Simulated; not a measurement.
**As: from a guess to a relaxed structure**

Aim: relax a trial structure of As and see where it ends.

Computed with an electronic-structure code (DFT PBE, scalar-relativistic, plane waves, PAW, unless a step's input says otherwise).

## (1) The system as given

The structure is orthorhombic, space group Pmmm (No. 47). Conventional cell: a = 2.568 Å, b = 4.981 Å, c = 6.834 Å, α = 90.00°, β = 90.00°, γ = 90.00°. As (site symmetry m) is surrounded by 6 As at 2.45 to 2.57 Å. As (site symmetry mmm) has 6 As at 2.50 to 2.57 Å as nearest neighbours.

Coordinates:

```cif
data_structure
_symmetry_space_group_name_H-M 'P 1'
_symmetry_Int_Tables_number 1
_cell_length_a 2.5680
_cell_length_b 4.9810
_cell_length_c 6.8343
_cell_angle_alpha 90.000
_cell_angle_beta 90.000
_cell_angle_gamma 90.000
_cell_volume 87.42
loop_
_atom_site_label
_atom_site_type_symbol
_atom_site_fract_x
_atom_site_fract_y
_atom_site_fract_z
_atom_site_occupancy
As1 As 0.50000 0.75384 0.31611 1
As2 As 0.50000 0.24616 0.31611 1
As3 As 0.50000 0.75384 0.68389 1
As4 As 0.50000 0.24616 0.68389 1
As5 As 0.50000 0.50000 0.00000 1
```

A structure generator made this guess: 6-connected net of one element (Pmmm, No. 47). The dimensions are guesses.

## (2) A first look at the guess

Contents of input.yaml:

```yaml
crystal:
  lattice:
    - [2.56803713, 0.0, 0.0]
    - [0.0, 4.98103381, 0.0]
    - [0.0, 0.0, 6.83430445]
  atoms:
    - { symbol: As, position: [0.5, 0.75383501, 0.316112] }
    - { symbol: As, position: [0.5, 0.24616499, 0.316112] }
    - { symbol: As, position: [0.5, 0.75383501, 0.683888] }
    - { symbol: As, position: [0.5, 0.24616499, 0.683888] }
    - { symbol: As, position: [0.5, 0.5, 0.0] }
basis:
  ecutwfc: 420
kpoints:
  mp_grid: { grid: [6, 4, 4] }
hamiltonian:
  xc: pbe
scf:
  occupations: { method: gaussian, width: 0.1 }
  lower_state_search: "off"
output:
  forces: true
  stress: true
  eigenvalues: true
```

On the command line:

```bash
> dft run input.yaml --threads 1 --pin off --max-ram 2560MiB --backend cpu --events-out ev --progress --plain --runs-dir out
```

Output, shortened:

```text
Warning: RAYON_NUM_THREADS=1 ignored (pool sized by the plan → 1); use --threads N
[...]
Pseudopotentials: kind: paw
Pseudopotential: As, paw, valence charge 15, recommended cutoff 420 eV (normal), As.paw
Functional definition: PBE
[...]
Crystal: 5 atoms, lattice volume = 87.421 Å³
Basis set: ecut = 420 eV, 1739 PW (Γ), exchange–correlation on 36×72×96 points (8 copies of the dense FFT grid, shifted against one another)
Bands: 45, of which v1, the nominal top of the filled ones, is band 38 counted from 1 (37 counted from 0)
Symmetry: 8 space group operations
Space group: Pmmm (ITA 47), of the structure as read, at distance tolerance 4.4e-5 Å
k-points: 36 of 96
[...]
SCF converged after 6 iterations
Free energy (F): -24277.770026 eV
[...]
E sigma→0 (E₀):  -24277.764850 eV
Entropy (-TS):   -0.010353 eV (-2.071 meV/atom)
Fermi energy:    14.065601 eV
[...]
--- Forces (eV/Å), atoms counted from 1 ---
  atom   1  As     0.00000000     0.38658503    -0.01816643
  atom   2  As     0.00000000    -0.38658503    -0.01816643
  atom   3  As    -0.00000000     0.38658503     0.01816643
  atom   4  As     0.00000000    -0.38658503     0.01816643
  atom   5  As     0.00000000     0.00000000     0.00000000
[...]
--- Stress (GPa, compression-positive) ---
       20.876113      -0.000000       0.000000
       -0.000000      33.928047      -0.000000
        0.000000      -0.000000      30.861817
  P = ⅓ Tr σ = 28.5553 GPa (285.553 kbar)
--- Band table (eV; the first three rows and the last of 36) ---
[...]
```

Wall time 6.2 s (1 thread of Arm Neoverse V2, shared host); peak memory 0.38 GiB.

Read-out: pressure 28.6 GPa, largest force 0.39 eV/Å, gap on this mesh none (metal). A cheap, loose relaxation comes first.

## (3) Coarse relaxation

input.yaml: that of step 2 with these lines changed.

```diff
@@ -24 +24,6 @@
   eigenvalues: true
+relax:
+  adjacent_minimum: "off"
+  f_tol: 0.04
+  max_steps: 70
+  cell: { stress_tol: 0.4 }
```

On the command line:

```bash
> dft run input.yaml --threads 1 --pin off --max-ram 2560MiB --backend cpu --events-out ev --progress --plain --runs-dir out
```

Output:

```text
Warning: RAYON_NUM_THREADS=1 ignored (pool sized by the plan → 1); use --threads N
Engine: dft, aarch64-unknown-linux-gnu
[... 3 set-up lines as earlier in the session ...]
  parameter kappa = 0.804
  parameter beta = 0.06672455060314922
  exchange = pbe_x(kappa = kappa, mu = beta*pi^2/3)
  correlation = pbe_c(beta = beta)
Crystal: 5 atoms, lattice volume = 87.421 Å³
Basis set: ecut = 420 eV, 1739 PW (Γ), exchange–correlation on 36×72×96 points (8 copies of the dense FFT grid, shifted against one another)
Bands: 45, of which v1, the nominal top of the filled ones, is band 38 counted from 1 (37 counted from 0)
[... 2 set-up lines as earlier in the session ...]
k-points: 36 of 96
Non-local potential: As, projectors of the file, l = 0: 2, l = 1: 2, l = 2: 3, l = 3: 1
PAW form: soft (Blöchl's): semilocal exchange-correlation on the pseudo side does not see the compensation charge
PAW one-centre angular grid: As, 590 points (default); XC on 64 Gauss nodes
Initial density: superposition of atomic densities (neutral atoms: chi_scale 0, normalization atom), corrected by the library's trained network
Initial wavefunctions: pseudopotential atomic-orbital guess
Functional: x = pbe(κ = 0.804, μ = 0.2195149727645171), c = pbe(β = 0.06672455060314922)
SCF iter   1: F=—  HF=-24277.772527 eV  |F-HF|=—  |Δ(HF+E_count)|=         —  Δρ=3.16e-3  dr2=1.13e-2  ethr=1.77e-3  ⟨swp⟩=6.1  Hψ=5828  notcnv=0  defer=4
preconditioner: auto → LDOS  [metal: Δε(μ)=0.069 eV  Ē_g=10.663 eV  σ=0.100 eV  W_gap=0.35  n_scr=22 (ndim 8)  ℏωp=19.9 eV  f_vac=0.058  D(μ)=2.04/eV (n_scr^D=10)  β→1.0]
SCF iter   2: F=—  HF=-24277.771569 eV  |F-HF|=—  |Δ(HF+E_count)|=   9.58e-4  Δρ=1.66e-3  dr2=5.24e-3  ethr=1.51e-5  ⟨swp⟩=2.0  Hψ=3422  notcnv=0  defer=65
SCF iter   3: F=—  HF=-24277.770010 eV  |F-HF|=—  |Δ(HF+E_count)|=   1.56e-3  Δρ=3.73e-4  dr2=2.66e-4  ethr=6.98e-6  ⟨swp⟩=2.0  Hψ=2893  notcnv=0  defer=65
SCF iter   4: F=—  HF=-24277.769980 eV  |F-HF|=—  |Δ(HF+E_count)|=   3.03e-5  Δρ=8.43e-5  dr2=6.11e-6  ethr=3.55e-7  ⟨swp⟩=2.0  Hψ=1876  notcnv=0  defer=65
SCF iter   5: F=—  HF=-24277.770027 eV  |F-HF|=—  |Δ(HF+E_count)|=   4.67e-5  Δρ=2.29e-5  dr2=7.46e-7  ethr=8.14e-9  ⟨swp⟩=2.0  Hψ=2894  notcnv=0  defer=65
SCF iter   6: F=-24277.770026 eV  HF=-24277.770026 eV  |F-HF|=1.77e-8  |Δ(HF+E_count)|=   2.34e-7  Δρ=7.23e-6  dr2=2.80e-8  ethr=1.33e-10  ⟨swp⟩=9.2  Hψ=7300  notcnv=0
SCF 1 converged in 6 iterations: F = -24277.770026 eV  dr2 = 2.80e-8
relax step   1: F+E_penalty+E_count = -24277.77002647 eV  Δ(F+E_penalty+E_count) = +0.000e0 eV  max|allowed force component| = 3.866e-1 eV/Å  Δτ_max = 0.0000 Å  P = +28.555 GPa  Ω = 87.421 Å³  (6 SCF iters, dr2 threshold 1.00e-7 eV, accepted)
Crystal: 5 atoms, lattice volume = 99.034 Å³
Basis set: ecut = 420 eV, 1939 PW (Γ), exchange–correlation on 36×72×96 points (8 copies of the dense FFT grid, shifted against one another)
Initial density: handed on by an earlier stage of this run
Initial wavefunctions: those handed on with the density
iter 1 solved again at ethr=4.54e-5 eV; its pass at ethr=3.10e-3 eV (dr2=3.41e-2 eV) is discarded
SCF iter   1: F=—  HF=-24279.208119 eV  |F-HF|=—  |Δ(HF+E_count)|=         —  Δρ=4.58e-3  dr2=3.43e-2  ethr=4.54e-5  ⟨swp⟩=1.6  Hψ=8754  notcnv=0
preconditioner: auto → LDOS  [metal: Δε(μ)=0.065 eV  Ē_g=9.859 eV  σ=0.100 eV  W_gap=0.35  n_scr=26 (ndim 8)  ℏωp=18.7 eV  f_vac=0.077  D(μ)=2.41/eV (n_scr^D=10)  β→1.0]
SCF iter   2: F=—  HF=-24279.210594 eV  |F-HF|=—  |Δ(HF+E_count)|=   2.48e-3  Δρ=1.66e-3  dr2=4.04e-3  ethr=4.54e-5  ⟨swp⟩=2.1  Hψ=3053  notcnv=0  defer=3
SCF iter   3: F=—  HF=-24279.210732 eV  |F-HF|=—  |Δ(HF+E_count)|=   1.38e-4  Δρ=8.65e-4  dr2=1.82e-3  ethr=5.38e-6  ⟨swp⟩=2.0  Hψ=3009  notcnv=0  defer=3
SCF iter   4: F=—  HF=-24279.209913 eV  |F-HF|=—  |Δ(HF+E_count)|=   8.19e-4  Δρ=1.45e-4  dr2=3.16e-5  ethr=2.42e-6  ⟨swp⟩=2.0  Hψ=2970  notcnv=0  defer=3
SCF iter   5: F=—  HF=-24279.209974 eV  |F-HF|=—  |Δ(HF+E_count)|=   6.05e-5  Δρ=3.58e-5  dr2=1.68e-6  ethr=4.22e-8  ⟨swp⟩=3.0  Hψ=3054  notcnv=0  defer=3
SCF iter   6: F=-24279.209973 eV  HF=-24279.209974 eV  |F-HF|=2.05e-7  |Δ(HF+E_count)|=   1.08e-7  Δρ=1.49e-5  dr2=2.99e-7  ethr=6.67e-10  ⟨swp⟩=7.2  Hψ=8449  notcnv=0
the search or the solves at the SCF's close seem to have found levels that the self-consistency loop had missed (the run counts 1). By its estimate they hold under 1e-12 electrons; where the run keeps them, the occupations were computed again with them
SCF 2 converged in 6 iterations: F = -24279.209973 eV  dr2 = 2.99e-7
relax step   2: F+E_penalty+E_count = -24279.20997348 eV  Δ(F+E_penalty+E_count) = -1.440e0 eV  max|allowed force component| = 2.362e-1 eV/Å  Δτ_max = 0.0079 Å  P = +10.948 GPa  Ω = 99.034 Å³  energy of the carried Pulay correction = -1.993e-3 eV  (6 SCF iters, dr2 threshold 5.00e-7 eV, accepted)
Crystal: 5 atoms, lattice volume = 107.115 Å³
Basis set: ecut = 420 eV, 2103 PW (Γ), exchange–correlation on 36×72×96 points (8 copies of the dense FFT grid, shifted against one another)
iter 1 solved again at ethr=1.67e-5 eV; its pass at ethr=3.10e-3 eV (dr2=1.26e-2 eV) is discarded
SCF iter   1: F=—  HF=-24279.755317 eV  |F-HF|=—  |Δ(HF+E_count)|=         —  Δρ=3.07e-3  dr2=1.36e-2  ethr=1.67e-5  ⟨swp⟩=2.0  Hψ=9483  notcnv=0
preconditioner: auto → LDOS  [metal: Δε(μ)=0.083 eV  Ē_g=9.446 eV  σ=0.100 eV  W_gap=0.44  n_scr=28 (ndim 8)  ℏωp=17.9 eV  f_vac=0.081  D(μ)=1.74/eV (n_scr^D=10)  β→1.0]
SCF iter   2: F=—  HF=-24279.755969 eV  |F-HF|=—  |Δ(HF+E_count)|=   6.52e-4  Δρ=1.08e-3  dr2=2.84e-3  ethr=1.67e-5  ⟨swp⟩=2.8  Hψ=3033  notcnv=0
SCF iter   3: F=—  HF=-24279.755421 eV  |F-HF|=—  |Δ(HF+E_count)|=   5.48e-4  Δρ=5.04e-4  dr2=7.27e-4  ethr=3.79e-6  ⟨swp⟩=2.0  Hψ=2977  notcnv=0
SCF iter   4: F=—  HF=-24279.755222 eV  |F-HF|=—  |Δ(HF+E_count)|=   1.99e-4  Δρ=1.46e-4  dr2=4.35e-5  ethr=9.69e-7  ⟨swp⟩=3.0  Hψ=3009  notcnv=0
SCF iter   5: F=—  HF=-24279.755254 eV  |F-HF|=—  |Δ(HF+E_count)|=   3.13e-5  Δρ=4.20e-5  dr2=4.49e-6  ethr=5.79e-8  ⟨swp⟩=2.0  Hψ=2973  notcnv=0
SCF iter   6: F=-24279.755254 eV  HF=-24279.755254 eV  |F-HF|=6.72e-8  |Δ(HF+E_count)|=   3.44e-8  Δρ=1.34e-5  dr2=3.32e-7  ethr=6.67e-10  ⟨swp⟩=4.8  Hψ=8512  notcnv=0
SCF 3 converged in 6 iterations: F = -24279.755254 eV  dr2 = 3.32e-7
relax step   3: F+E_penalty+E_count = -24279.75525360 eV  Δ(F+E_penalty+E_count) = -5.453e-1 eV  max|allowed force component| = 4.474e-2 eV/Å  Δτ_max = 0.0125 Å  P = +3.504 GPa  Ω = 107.115 Å³  energy of the carried Pulay correction = -3.240e-3 eV  (6 SCF iters, dr2 threshold 5.00e-7 eV, accepted)
[... 11 lines left out ...]
relax step   4: F+E_penalty+E_count = -24279.81922378 eV  Δ(F+E_penalty+E_count) = -6.397e-2 eV  max|allowed force component| = 5.883e-2 eV/Å  Δτ_max = 0.0059 Å  P = -0.276 GPa  Ω = 112.851 Å³  energy of the carried Pulay correction = -4.065e-3 eV  (6 SCF iters, dr2 threshold 5.00e-7 eV, accepted)
[... 10 lines left out ...]
relax step   5: F+E_penalty+E_count = -24279.82373175 eV  Δ(F+E_penalty+E_count) = -4.508e-3 eV  max|allowed force component| = 2.035e-2 eV/Å  Δτ_max = 0.0111 Å  P = -0.205 GPa  Ω = 112.637 Å³  energy of the carried Pulay correction = -4.035e-3 eV  (5 SCF iters, dr2 threshold 5.00e-7 eV, accepted)
[... 10 lines left out ...]
relax step   6: F+E_penalty+E_count = -24279.82484658 eV  Δ(F+E_penalty+E_count) = -1.115e-3 eV  max|allowed force component| = 3.077e-2 eV/Å  Δτ_max = 0.0006 Å  P = +0.069 GPa  Ω = 112.265 Å³  energy of the carried Pulay correction = -3.983e-3 eV  (5 SCF iters, dr2 threshold 5.00e-7 eV, accepted)
[... 10 lines left out ...]
relax step   7: F+E_penalty+E_count = -24279.84359222 eV  Δ(F+E_penalty+E_count) = -1.875e-2 eV  max|allowed force component| = 2.866e-2 eV/Å  Δτ_max = 0.0000 Å  P = +0.374 GPa  Ω = 112.265 Å³  stress off target by 4.72e-1 GPa  SCF on the basis re-selected at this cell (its energy is not comparable with the rows above)  (5 SCF iters)
[... 11 lines left out ...]
relax step   8: F+E_penalty+E_count = -24279.84443928 eV  Δ(F+E_penalty+E_count) = -8.471e-4 eV  max|allowed force component| = 3.389e-2 eV/Å  Δτ_max = 0.0065 Å  P = +0.247 GPa  Ω = 112.465 Å³  energy of the carried Pulay correction = -2.708e-5 eV  (5 SCF iters, dr2 threshold 5.00e-7 eV, accepted)
iter 1 solved again at ethr=1.51e-8 eV; its pass at ethr=3.10e-3 eV (dr2=1.13e-5 eV) is discarded
SCF iter   1: F=—  HF=-24279.844421 eV  |F-HF|=—  |Δ(HF+E_count)|=         —  Δρ=9.47e-6  dr2=2.47e-7  ethr=1.51e-8  ⟨swp⟩=3.3  Hψ=9598  notcnv=0
preconditioner: auto → LDOS  [metal: Δε(μ)=0.014 eV  Ē_g=9.192 eV  σ=0.100 eV  W_gap=0.08  n_scr=28 (ndim 8)  ℏωp=17.5 eV  f_vac=0.084  D(μ)=2.19/eV (n_scr^D=10)  β→1.0]
SCF iter   2: F=—  HF=-24279.844465 eV  |F-HF|=—  |Δ(HF+E_count)|=   4.41e-5  Δρ=8.46e-6  dr2=2.77e-7  ethr=3.30e-10  ⟨swp⟩=2.0  Hψ=2896  notcnv=0
SCF iter   3: F=—  HF=-24279.844465 eV  |F-HF|=—  |Δ(HF+E_count)|=   7.55e-8  Δρ=1.80e-6  dr2=7.39e-9  ethr=3.30e-10  ⟨swp⟩=3.0  Hψ=2923  notcnv=0
SCF iter   4: F=-24279.844465 eV  HF=-24279.844465 eV  |F-HF|=1.96e-10  |Δ(HF+E_count)|=  9.50e-10  Δρ=4.02e-7  dr2=2.73e-10  ethr=4.27e-12  ⟨swp⟩=5.0  Hψ=6242  notcnv=0
SCF 9 converged in 4 iterations: F = -24279.844465 eV  dr2 = 2.73e-10
relax step   9: F+E_penalty+E_count = -24279.84446523 eV  Δ(F+E_penalty+E_count) = -2.595e-5 eV  max|allowed force component| = 3.388e-2 eV/Å  Δτ_max = 0.0000 Å  P = +0.246 GPa  Ω = 112.465 Å³  stress off target by 3.65e-1 GPa  SCF on the basis re-selected at this cell (its energy is not comparable with the rows above)  (4 SCF iters)
basis re-selected at this cell: Δ(F+E_penalty+E_count) = -2.595e-5 eV, ΔP = -0.000 GPa vs the last step (what re-selecting the basis moved, of the pressure what is left beyond the Pulay correction that the steps carried, after the strain that the cell walked since its last selection, with what the two solves' SCF thresholds leave and, on support functions, any second-order correction that the steps lacked; it is no measure of the basis error at this ecutwfc). This SCF's stress stands 3.65e-1 GPa from its target on what of the cell is left free (relax.cell.stress_tol is 4.00e-1 GPa) and its largest allowed force component is 3.39e-2 eV/Å (relax.f_tol is 4.00e-2 eV/Å): within both
SCF converged after 4 iterations
Free energy (F): -24279.844465 eV
Harris-Foulkes:  -24279.844465 eV  (|F-HF|=1.96e-10)
Internal energy: -24279.833503 eV  (E = F + TS)
E sigma→0 (E₀):  -24279.838984 eV
Entropy (-TS):   -0.010962 eV (-2.192 meV/atom)
Fermi energy:    9.639344 eV
--- Per-component energies (eV) ---
  E_band       = -1217.323556
  E_kinetic    = 510.421227
  E_local      = -9081.449853  (includes V_loc(G=0)·N_el)
  E_nonlocal   = -3353.903543
  E_hartree    = 4968.617359
  E_xc         = -395.507172
  E_vxc        = -395.218218  (∫ρ·V_xc dr)
  E_paw        = -9172.456159  (= ΣΔE_a)
  E_vpaw       = 1165.591172  (= ΣTr[D̂ρ^β])
  E_aug_tail   = 0.000036  (compensation charges beyond the density's cutoff)
  E_ewald      = -7755.555398
  E_smearing   = -0.010962  (= −TS)
  E_closure    = 0.000000  (closes the sum)
  Σ components = -24279.844465   (vs F -24279.844465, Δ=0.00e0)
--- Forces (eV/Å), atoms counted from 1 ---
  atom   1  As     0.00000000    -0.00186735     0.03388114
  atom   2  As    -0.00000000     0.00186735     0.03388114
  atom   3  As     0.00000000    -0.00186735    -0.03388114
  atom   4  As    -0.00000000     0.00186735    -0.03388114
  atom   5  As    -0.00000000     0.00000000     0.00000000
  max |Σ_I F_I| component: 6.94e-18 eV/Å
--- Stress (GPa, compression-positive) ---
        0.245583       0.000000       0.000000
       -0.000000       0.364582      -0.000000
        0.000000      -0.000000       0.128800
  P = ⅓ Tr σ = 0.2463 GPa (2.463 kbar)
--- Band table (eV; the first three rows and the last of 36) ---
  k-point 0: bands = ["-26.2850", "-26.2533", "-26.2520", "-26.2475", "-26.2429", "-26.2325", "-26.2211", "-26.2156", "-26.2145", "-26.2008", "-26.1972", "-26.1905", "-26.1869", "-26.1808", "-26.1792", "-26.1763", "-26.1752", "-26.1705", "-26.1692", "-26.1665", "-26.1645", "-26.1571", "-26.1549", "-26.1511", "-26.1469", "-4.8174", "-3.0797", "-2.1876", "-1.7708", "-0.2025", "3.6961", "4.0586", "5.3116", "5.6064", "7.3240", "10.3508", "11.1147", "12.5723", "12.8984", "13.4235", "14.4325", "14.7215", "16.0856", "16.2268", "16.8104"]
  k-point 1: bands = ["-26.2840", "-26.2549", "-26.2548", "-26.2510", "-26.2336", "-26.2325", "-26.2214", "-26.2176", "-26.2147", "-26.2053", "-26.1942", "-26.1890", "-26.1855", "-26.1801", "-26.1785", "-26.1768", "-26.1748", "-26.1709", "-26.1705", "-26.1664", "-26.1636", "-26.1573", "-26.1549", "-26.1510", "-26.1485", "-4.6944", "-3.5792", "-1.7393", "-1.6495", "-0.2819", "3.2863", "4.1209", "5.3106", "5.7569", "8.1624", "8.6578", "11.7055", "12.7638", "13.3159", "13.5024", "14.4351", "14.8300", "15.7269", "16.9619", "16.9642"]
  k-point 2: bands = ["-26.2830", "-26.2583", "-26.2561", "-26.2504", "-26.2328", "-26.2258", "-26.2220", "-26.2212", "-26.2148", "-26.2084", "-26.1929", "-26.1876", "-26.1840", "-26.1792", "-26.1775", "-26.1774", "-26.1744", "-26.1726", "-26.1705", "-26.1663", "-26.1630", "-26.1575", "-26.1549", "-26.1510", "-26.1504", "-4.4650", "-4.0262", "-1.7050", "-1.2431", "-0.3620", "2.8720", "4.2540", "5.0335", "6.9450", "6.9610", "9.6999", "9.9561", "13.3626", "13.8382", "14.6470", "14.8930", "15.0373", "15.3628", "15.5712", "16.9763"]
  k-point 35: bands = ["-26.2497", "-26.2440", "-26.2408", "-26.2130", "-26.2120", "-26.2068", "-26.2067", "-26.2027", "-26.2015", "-26.2015", "-26.1979", "-26.1943", "-26.1935", "-26.1876", "-26.1867", "-26.1866", "-26.1865", "-26.1821", "-26.1782", "-26.1708", "-26.1472", "-26.1364", "-26.1320", "-26.1230", "-26.1184", "-0.2483", "-0.1200", "-0.0006", "1.3391", "3.3500", "4.2428", "4.3302", "4.4677", "5.4793", "6.8147", "6.8895", "8.3770", "9.0105", "10.1874", "10.7291", "11.7947", "11.8421", "13.8825", "14.1531", "14.3566"]
--- Relaxed structure (7 steps of the walk, 7 accepted, 2 SCFs on fresh bases) ---
  F+E_penalty+E_count = -24279.84446523 eV   max|allowed force component| = 3.388e-2 eV/Å   (the final SCF, on the basis selected at the relaxed cell)
  cell:  # Å, volume = 112.4648 Å³
    - [2.667593455036268, -6.686332939795626e-34, -3.900370503326342e-33]
    - [-1.2968991004440309e-33, 5.604733266486496, 1.296899100444031e-32]
    - [-9.19374492452687e-33, 1.7794304619196387e-32, 7.522151977557476]
  atoms:
    - { symbol: As, position: [0.5, 0.7556896735016677, 0.31779041879806275] }
    - { symbol: As, position: [0.5, 0.24431032649833234, 0.31779041879806275] }
    - { symbol: As, position: [0.5, 0.7556896735016677, 0.6822095812019372] }
    - { symbol: As, position: [0.5, 0.24431032649833234, 0.6822095812019372] }
    - { symbol: As, position: [0.5, 0.5, -1.2691294985964572e-20] }
```

It took 73 s on 1 thread of Arm Neoverse V2, shared host; peak memory 0.43 GiB.

Relaxation path:

| step | energy from step 1 (eV/cell) | largest force component (eV/Å) | pressure (GPa) | volume (Å³) |
| --- | --- | --- | --- | --- |
| 1 | 0.0000 | 0.3866 | 28.56 | 87.42 |
| 2 | -1.4399 | 0.2362 | 10.95 | 99.03 |
| 3 | -1.9852 | 0.0447 | 3.50 | 107.11 |
| 4 | -2.0492 | 0.0588 | -0.28 | 112.85 |
| 5 | -2.0537 | 0.0204 | -0.21 | 112.64 |
| 6 | -2.0548 | 0.0308 | 0.07 | 112.26 |
| 7 | -2.0736 | 0.0287 | 0.37 | 112.26 |
| 8 | -2.0744 | 0.0339 | 0.25 | 112.46 |
| 9 | -2.0744 | 0.0339 | 0.25 | 112.46 |

Step 1 is the start. Steps 7, 9 each repeat the geometry before them on a plane-wave basis chosen anew, so the energy can jump there without any move.

|  | before | after | change |
| --- | --- | --- | --- |
| a (Å) | 2.568 | 2.668 | +3.9 % |
| b (Å) | 4.981 | 5.605 | +12.5 % |
| c (Å) | 6.834 | 7.522 | +10.1 % |
| volume (Å³/atom) | 17.48 | 22.49 | +28.6 % |
| shortest distance (Å) | 2.452 | 2.668 | +8.8 % |
| space group (0.01 Å) | Pmmm | Pmmm | same |

Forces and stress were held to the start's 8 operations: a distortion of lower symmetry was not tested.

(Continued in part 2 of 2.)
